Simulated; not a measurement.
**MnCu3: symmetry broken, then relaxed**

This session takes MnCu3 and sets out to relax the cell and disturb the structure and relax it again.

Program: an electronic-structure code. Level of theory: DFT PBEsol, scalar-relativistic, plane waves, PAW. These are calculated values, not measurements.

**1. Starting point**

Symmetry: P6_3/mmc, No. 194, hexagonal system. Conventional cell: a = 5.196 Å, b = 5.196 Å, c = 4.240 Å, α = 90.00°, β = 90.00°, γ = 120.00°. Around Mn (site symmetry -6m2) lie 12 Cu at 2.60 Å. Around Cu (site symmetry mm2) lie 8 Cu at 2.59 to 2.61 Å and 4 Mn at 2.60 Å.

Structure file:

```xyz
8
Lattice="5.1960 0.0000 0.0000 -2.5980 4.4998 0.0000 0.0000 0.0000 4.2400" Properties=species:S:1:pos:R:3 pbc="T T T"
Mn    0.0000    2.9999    3.1800
Mn    2.5980    1.4999    1.0600
Cu    1.3048    3.7532    1.0600
Cu    0.0000    1.4933    1.0600
Cu    1.2932    0.7466    3.1800
Cu    3.9027    0.7466    3.1800
Cu    2.5980    3.0065    3.1800
Cu   -1.3048    3.7532    1.0600
```

Source of the structure: the Materials Project (structure only).

**2. Probe: one point at the start**

input.yaml

```yaml
crystal:
  lattice:
    - [5.1959501313, 0.0, 0.0]
    - [-2.5979750656, 4.4998248105, 0.0]
    - [0.0, 0.0, 4.23996]
  atoms:
    - { symbol: Mn, position: [0.33333333, 0.66666667, 0.75], spin: 4.0 }
    - { symbol: Mn, position: [0.66666667, 0.33333333, 0.25], spin: 4.0 }
    - { symbol: Cu, position: [0.668147, 0.8340735, 0.25] }
    - { symbol: Cu, position: [0.1659265, 0.331853, 0.25] }
    - { symbol: Cu, position: [0.331853, 0.1659265, 0.75] }
    - { symbol: Cu, position: [0.8340735, 0.1659265, 0.75] }
    - { symbol: Cu, position: [0.8340735, 0.668147, 0.75] }
    - { symbol: Cu, position: [0.1659265, 0.8340735, 0.25] }
basis:
  ecutwfc: 420
kpoints:
  mp_grid: { grid: [6, 6, 4] }
hamiltonian:
  xc: pbesol
scf:
  occupations: { method: gaussian, width: 0.1 }
  lower_state_search: "off"
output:
  forces: true
  stress: true
  eigenvalues: true
  populations: true
magnetization:
  spin_polarized: true
```

Command:

```sh
dft run input.yaml --threads 2 --pin off --max-ram 5120MiB --backend cpu --events-out ev --progress --plain --runs-dir out
```

The program printed:

```text
Warning: RAYON_NUM_THREADS=2 ignored (pool sized by the plan → 2); use --threads N
Engine: dft, x86_64-unknown-linux-gnu
Pseudopotentials: kind: paw
Pseudopotential: Mn, paw, valence charge 15, recommended cutoff 420 eV (normal), Mn.paw
Pseudopotential: Cu, paw, valence charge 19, recommended cutoff 420 eV (normal), Cu.paw
Functional definition: PBEsol
  exchange = pbesol_x
  correlation = pbesol_c
Crystal: 8 atoms, lattice volume = 99.134 Å³
Basis set: ecut = 420 eV, 1941 PW (Γ), exchange–correlation on 72×72×60 points (8 copies of the dense FFT grid, shifted against one another)
Bands: 92, of which v1, the nominal top of the filled ones, is band 72 counted from 1 (71 counted from 0)
Symmetry: 24 space group operations
Space group: P63/mmc (ITA 194), of the structure as read, at distance tolerance 4.6e-5 Å
Magnetic group: BNS 194.263 (UNI 1493), of the structure as read, at distance tolerance 4.6e-5 Å
k-points: 21 of 144
Non-local potential: Mn, projectors of the file, l = 0: 3, l = 1: 2, l = 2: 3, l = 3: 1
Non-local potential: Cu, projectors of the file, l = 0: 3, l = 1: 2, l = 2: 3, l = 3: 1
PAW form: soft (Blöchl's): semilocal exchange-correlation on the pseudo side does not see the compensation charge
PAW frozen core: Mn, regenerated for the run's functional, and the local potential with it (the file was generated under x = pbe(κ = 0.804, μ = 0.2195149727645171), c = pbe(β = 0.06672455060314922))
PAW frozen core: Cu, regenerated for the run's functional, and the local potential with it (the file was generated under x = pbe(κ = 0.804, μ = 0.2195149727645171), c = pbe(β = 0.06672455060314922))
PAW one-centre angular grid: Mn, 590 points (default); XC on 64 Gauss nodes
PAW one-centre angular grid: Cu, 590 points (default); XC on 64 Gauss nodes
Initial density: superposition of atomic densities (chi_scale 0.1, normalization cell)
Starting moments: Σ|m| = 8 μB on 2 of 8 sites
Initial wavefunctions: pseudopotential atomic-orbital guess
Functional: x = pbesol(κ = 0.804, μ = 0.12345679012345678), c = pbesol(β = 0.046)
SCF iter   1: F=—  HF=-47285.669133 eV  |F-HF|=—  |Δ(HF+E_count)|=         —  Δρ=3.69e-1 (↑1.96e-1 ↓3.69e-1)  dr2=2.70e2  dr2_m=1.04e1  M=5.699 μB ∫|m|=5.941 μB  β_m=0.30  ethr=3.10e-3  ⟨swp⟩=4.2  Hψ=11357  notcnv=0  defer=92
preconditioner: auto → Kerker (q_TF=auto, 2.903 Å⁻¹)  [metal: Δε(μ)=0.004 eV  Ē_g=8.264 eV  σ=0.100 eV  W_gap=0.02  n_scr=44 (ndim 8)  ℏωp=33.4 eV  f_vac=0.000  D(μ)=20.36/eV (n_scr^D=380)]
spin=Collinear: Kerker preconditioning applied to the charge; magnetization (m = ρ↑ − ρ↓) channel mixes plain (no charge-response kernel on spin).
SCF iter   2: F=—  HF=-47282.281753 eV  |F-HF|=—  |Δ(HF+E_count)|=    3.39e0  Δρ=2.00e-1 (↑2.00e-1 ↓1.16e-1)  dr2=7.28e1  dr2_m=3.31e0  M=6.368 μB ∫|m|=6.542 μB  β_m=0.30  ethr=3.10e-3  ⟨swp⟩=4.0  Hψ=10080  notcnv=0  defer=452
SCF iter   3: F=—  HF=-47270.040563 eV  |F-HF|=—  |Δ(HF+E_count)|=    1.22e1  Δρ=3.38e-2 (↑3.38e-2 ↓2.51e-2)  dr2=2.43e0  dr2_m=5.41e-2  M=7.775 μB ∫|m|=8.207 μB  β_m=0.30  ethr=3.10e-3  ⟨swp⟩=3.2  Hψ=8196  notcnv=0  defer=479
SCF iter   4: F=—  HF=-47269.583281 eV  |F-HF|=—  |Δ(HF+E_count)|=   4.57e-1  Δρ=5.15e-2 (↑3.28e-2 ↓5.15e-2)  dr2=7.00e0  dr2_m=1.12e-1  M=7.726 μB ∫|m|=8.210 μB  β_m=0.30  ethr=1.69e-3  ⟨swp⟩=3.1  Hψ=7118  notcnv=0  defer=464
SCF iter   5: F=—  HF=-47268.955863 eV  |F-HF|=—  |Δ(HF+E_count)|=   6.27e-1  Δρ=2.43e-2 (↑1.87e-2 ↓2.43e-2)  dr2=9.80e-1  dr2_m=2.03e-2  M=7.825 μB ∫|m|=8.325 μB  β_m=0.30  ethr=1.69e-3  ⟨swp⟩=2.6  Hψ=5943  notcnv=0  defer=464
SCF iter   6: F=—  HF=-47268.999851 eV  |F-HF|=—  |Δ(HF+E_count)|=   4.40e-2  Δρ=7.71e-3 (↑5.27e-3 ↓7.71e-3)  dr2=1.16e-1  dr2_m=5.24e-3  M=7.811 μB ∫|m|=8.349 μB  β_m=0.30  ethr=6.81e-4  ⟨swp⟩=2.1  Hψ=5689  notcnv=0  defer=464
Mixer restart at iter 6: flushing history
spin-set hold released at iteration 6 (the charge has settled, or the pull on large starting moments outlasts its swing): the magnetisation degrees of freedom join the quasi-Newton model from the next iteration; the mixer history was flushed
SCF iter   7: F=—  HF=-47268.997731 eV  |F-HF|=—  |Δ(HF+E_count)|=   2.12e-3  Δρ=3.67e-3 (↑3.65e-3 ↓3.67e-3)  dr2=1.32e-2  dr2_m=5.39e-3  M=7.811 μB ∫|m|=8.370 μB  β_m=0.40  ethr=8.04e-5  ⟨swp⟩=2.0  Hψ=4667  notcnv=0  defer=464
SCF iter   8: F=—  HF=-47269.007463 eV  |F-HF|=—  |Δ(HF+E_count)|=   9.73e-3  Δρ=3.33e-3 (↑3.17e-3 ↓3.33e-3)  dr2=1.51e-2  dr2_m=2.36e-3  M=7.807 μB ∫|m|=8.390 μB  β_m=0.63  ethr=9.18e-6  ⟨swp⟩=1.6  Hψ=4018  notcnv=0  defer=464
SCF iter   9: F=—  HF=-47269.016336 eV  |F-HF|=—  |Δ(HF+E_count)|=   8.87e-3  Δρ=3.74e-3 (↑2.36e-3 ↓3.74e-3)  dr2=2.50e-2  dr2_m=5.21e-4  M=7.799 μB ∫|m|=8.423 μB  β_m=0.51  ethr=9.18e-6  ⟨swp⟩=2.0  Hψ=6712  notcnv=0  defer=464
SCF iter  10: F=—  HF=-47269.010194 eV  |F-HF|=—  |Δ(HF+E_count)|=   6.14e-3  Δρ=3.84e-4 (↑3.84e-4 ↓3.34e-4)  dr2=3.53e-4  dr2_m=2.40e-5  M=7.800 μB ∫|m|=8.433 μB  β_m=0.67  ethr=9.18e-6  ⟨swp⟩=2.0  Hψ=5009  notcnv=0  defer=464
SCF iter  11: F=—  HF=-47269.010615 eV  |F-HF|=—  |Δ(HF+E_count)|=   4.22e-4  Δρ=4.09e-4 (↑2.33e-4 ↓4.09e-4)  dr2=3.53e-4  dr2_m=2.00e-5  M=7.802 μB ∫|m|=8.433 μB  β_m=0.83  ethr=2.45e-7  ⟨swp⟩=2.0  Hψ=6344  notcnv=0  defer=464
SCF iter  12: F=—  HF=-47269.010590 eV  |F-HF|=—  |Δ(HF+E_count)|=   2.55e-5  Δρ=8.68e-5 (↑8.68e-5 ↓5.19e-5)  dr2=2.29e-5  dr2_m=1.22e-6  M=7.803 μB ∫|m|=8.436 μB  β_m=0.87  ethr=2.45e-7  ⟨swp⟩=1.8  Hψ=4233  notcnv=0  defer=464
SCF iter  13: F=—  HF=-47269.010582 eV  |F-HF|=—  |Δ(HF+E_count)|=   8.23e-6  Δρ=4.41e-5 (↑1.65e-5 ↓4.41e-5)  dr2=2.83e-6  dr2_m=2.64e-7  M=7.803 μB ∫|m|=8.437 μB  β_m=0.94  ethr=1.59e-8  ⟨swp⟩=2.1  Hψ=5022  notcnv=0  defer=464
SCF iter  14: F=-47269.010582 eV  HF=-47269.010582 eV  |F-HF|=4.99e-8  |Δ(HF+E_count)|=   1.23e-7  Δρ=5.51e-6 (↑3.18e-6 ↓5.51e-6)  dr2=5.00e-8  dr2_m=7.28e-9  M=7.803 μB ∫|m|=8.437 μB  ethr=6.94e-11  ⟨swp⟩=9.1  Hψ=19797  notcnv=0
SCF 1 converged in 14 iterations: F = -47269.010582 eV  dr2 = 5.00e-8
SCF converged after 14 iterations
Magnetization: 7.8033 μB (75.9017 up, 68.0983 down)
Absolute magnetization: 8.4497 μB (∫|ρ↑−ρ↓|, with the PAW one-centre terms)
Spin contamination: 0.4206 ħ² per cell (⟨S²⟩ above its minimum at these occupations)
Per-site moments (μB) at R_I (Å): [(3.528716749252971, 1.0716682372223199), (3.5287167492529714, 1.0716682372223196), (0.09193311749623678, 1.06690545158283), (0.0919331174962351, 1.06690545158283), (0.09193311749623553, 1.06690545158283), (0.09193311749623571, 1.06690545158283), (0.09193311749623531, 1.06690545158283), (0.09193311749623627, 1.06690545158283)]
Free energy (F): -47269.010582 eV
Harris-Foulkes:  -47269.010582 eV  (|F-HF|=4.99e-8)
Internal energy: -47268.987467 eV  (E = F + TS)
E sigma→0 (E₀):  -47268.999024 eV
Entropy (-TS):   -0.023114 eV (-2.889 meV/atom)
Fermi energy:    16.290309 eV
--- Per-component energies (eV) ---
  E_band       = -2660.507925
  E_kinetic    = 2402.177957
  E_local      = -28489.422143  (includes V_loc(G=0)·N_el)
  E_nonlocal   = 2831.800021
  E_hartree    = 12427.131135
  E_xc         = -758.476960
  E_vxc        = -980.587235  (∫ρ·V_xc dr)
  E_paw        = -12292.796663  (= ΣΔE_a)
  E_vpaw       = -3278.708923  (= ΣTr[D̂ρ^β])
  E_aug_tail   = 0.001415  (compensation charges beyond the density's cutoff)
  E_ewald      = -23390.978742
  E_core_change = 1.576514  (= ΣΔE_core)
  E_smearing   = -0.023114  (= −TS)
  E_closure    = -0.000000  (closes the sum)
  Σ components = -47269.010582   (vs F -47269.010582, Δ=0.00e0)
--- Forces (eV/Å), atoms counted from 1 ---
  atom   1  Mn     0.00000000     0.00000000     0.00000000
  atom   2  Mn     0.00000000    -0.00000000     0.00000000
  atom   3  Cu     0.04459685     0.02574800     0.00000000
  atom   4  Cu    -0.00000000    -0.05149601     0.00000000
  atom   5  Cu    -0.04459685    -0.02574800     0.00000000
  atom   6  Cu     0.04459685    -0.02574800     0.00000000
  atom   7  Cu     0.00000000     0.05149601     0.00000000
  atom   8  Cu    -0.04459685     0.02574800     0.00000000
  max |Σ_I F_I| component: 5.55e-17 eV/Å
--- Stress (GPa, compression-positive) ---
       -6.077575      -0.000000       0.000000
       -0.000000      -6.077575       0.000000
        0.000000       0.000000      -5.415708
  P = ⅓ Tr σ = -5.8570 GPa (-58.570 kbar)
--- Band table (eV; the first three rows and the last of 42) ---
  k-point 0 ↑: bands = ["-96.2513", "-96.2440", "-96.2440", "-96.2438", "-96.2403", "-96.2403", "-64.5443", "-64.5437", "-53.8053", "-53.8053", "-53.7971", "-53.7971", "-53.7864", "-53.7834", "-53.7761", "-53.7653", "-53.7632", "-53.7618", "-53.7618", "-53.7319", "-53.7319", "-53.7224", "-53.7143", "-53.7143", "-53.7114", "-53.7114", "-33.4593", "-33.4593", "-33.4555", "-33.4555", "-33.3129", "-33.3091", "7.0651", "11.0301", "11.2314", "11.2314", "11.4864", "11.4864", "11.5476", "11.6269", "11.7471", "11.7471", "11.8995", "13.0211", "13.0768", "13.0953", "13.0953", "13.1347", "13.1347", "13.1698", "13.1698", "13.2001", "13.3301", "13.3301", "13.3706", "13.3706", "13.3921", "13.3921", "13.4339", "13.6927", "13.6927", "13.7051", "14.3461", "14.3941", "14.4367", "14.6825", "14.6825", "14.8183", "14.8183", "14.9132", "14.9132", "14.9695", "14.9695", "15.2177", "16.2623", "16.2623", "16.6593", "17.7914", "17.7914", "18.3056", "20.1635", "23.6637", "23.6637", "23.9588", "23.9588", "24.2247", "24.5985", "26.5752", "26.5752", "26.6971", "26.8177", "26.8177"]
  k-point 1 ↑: bands = ["-96.2502", "-96.2449", "-96.2434", "-96.2434", "-96.2408", "-96.2408", "-64.5442", "-64.5438", "-53.8075", "-53.8075", "-53.8010", "-53.8010", "-53.7834", "-53.7794", "-53.7759", "-53.7684", "-53.7601", "-53.7540", "-53.7540", "-53.7335", "-53.7335", "-53.7297", "-53.7139", "-53.7139", "-53.7118", "-53.7118", "-33.4587", "-33.4587", "-33.4560", "-33.4560", "-33.3127", "-33.3100", "7.6169", "10.6648", "11.0480", "11.0480", "11.3669", "11.4847", "11.4847", "11.6875", "12.2236", "12.2236", "12.2977", "12.2977", "12.3207", "12.3725", "13.0438", "13.1116", "13.1116", "13.1929", "13.2793", "13.2793", "13.3636", "13.3636", "13.4361", "13.4361", "13.5424", "13.8673", "13.8673", "13.9844", "14.1442", "14.2617", "14.2617", "14.3755", "14.4261", "14.6326", "14.6933", "14.6933", "14.7270", "14.7270", "14.8635", "14.8635", "14.9910", "14.9910", "16.0554", "16.0554", "16.3051", "17.5904", "17.5904", "17.9380", "21.9214", "21.9214", "22.1707", "22.1707", "22.3919", "22.5881", "23.2776", "29.0102", "29.3184", "29.3184", "29.5725", "29.5725"]
  k-point 2 ↑: bands = ["-96.2475", "-96.2475", "-96.2421", "-96.2421", "-96.2421", "-96.2421", "-64.5440", "-64.5440", "-53.8070", "-53.8070", "-53.8070", "-53.8070", "-53.7760", "-53.7760", "-53.7759", "-53.7759", "-53.7465", "-53.7465", "-53.7411", "-53.7411", "-53.7411", "-53.7411", "-53.7129", "-53.7129", "-53.7129", "-53.7129", "-33.4573", "-33.4573", "-33.4573", "-33.4573", "-33.3117", "-33.3117", "9.1207", "9.1207", "11.1728", "11.1728", "11.1728", "11.1728", "11.4688", "11.4688", "12.2875", "12.2875", "12.2875", "12.2875", "12.3519", "12.3519", "12.9123", "12.9123", "13.1340", "13.1340", "13.1340", "13.1340", "13.6401", "13.6401", "13.8098", "13.8098", "13.8098", "13.8098", "14.1512", "14.1512", "14.1512", "14.1512", "14.4004", "14.4004", "14.5230", "14.5230", "14.5230", "14.5230", "14.7785", "14.7785", "14.9333", "14.9333", "14.9333", "14.9333", "16.6960", "16.6960", "16.7363", "16.7363", "16.7363", "16.7363", "21.0393", "21.0393", "21.0393", "21.0393", "21.5861", "21.5861", "28.4335", "28.4335", "31.1006", "31.1006", "31.9692", "31.9692"]
  k-point 20 ↓: bands = ["-96.0862", "-96.0862", "-96.0858", "-96.0858", "-96.0833", "-96.0833", "-60.7155", "-60.7155", "-53.6440", "-53.6440", "-53.6372", "-53.6372", "-53.6266", "-53.6266", "-53.6102", "-53.6102", "-53.5943", "-53.5943", "-53.5918", "-53.5918", "-53.5885", "-53.5885", "-53.5852", "-53.5852", "-53.5664", "-53.5664", "-29.6680", "-29.6680", "-29.6678", "-29.6678", "-29.6137", "-29.6137", "11.0262", "11.0262", "11.0797", "11.0797", "11.5811", "11.5811", "12.5212", "12.5212", "12.5678", "12.5678", "12.6815", "12.6815", "12.7976", "12.7976", "12.9958", "12.9958", "13.0530", "13.0530", "13.2177", "13.2177", "13.3495", "13.3495", "13.5131", "13.5131", "13.7265", "13.7265", "13.9919", "13.9919", "14.1875", "14.1875", "14.2636", "14.2636", "14.4087", "14.4087", "14.8801", "14.8801", "16.7496", "16.7496", "16.8737", "16.8737", "17.5145", "17.5145", "17.8859", "17.8859", "17.9763", "17.9763", "21.0108", "21.0108", "22.5198", "22.5198", "23.5204", "23.5204", "28.4324", "28.4324", "28.6585", "28.6585", "28.8987", "28.8987", "29.6711", "29.6711"]
--- Löwdin populations: 8 sites ---
  site symbol       q [e]    m [muB]
     0     Mn     14.6686     3.7948
     1     Mn     14.6686     3.7948
     2     Cu     18.8522     0.0608
     3     Cu     18.8522     0.0608
     4     Cu     18.8522     0.0608
     5     Cu     18.8522     0.0608
     6     Cu     18.8522     0.0608
     7     Cu     18.8522     0.0608
  spilling = 0.010760 (of n_electrons = 144.000000)
```

It took 10 s on 2 threads of Intel Xeon 6975P-C (Granite Rapids), shared host; peak memory 0.66 GiB.

By site:

```tsv
atom	moment in the atom's sphere (μB)	Löwdin electrons
Mn1	3.53	14.67
Mn2	3.53	14.67
Cu3	0.09	18.85
Cu4	0.09	18.85
Cu5	0.09	18.85
Cu6	0.09	18.85
Cu7	0.09	18.85
Cu8	0.09	18.85
```

The Löwdin counts miss 1.55 of the 144 electrons, which the atomic orbitals do not span, so they are no charges.

The probe gives pressure -5.9 GPa, largest force 0.05 eV/Å, gap on this mesh none (metal). The gap decides the next run's mesh: 12×12×8 points.

[end of part 1 of 3]
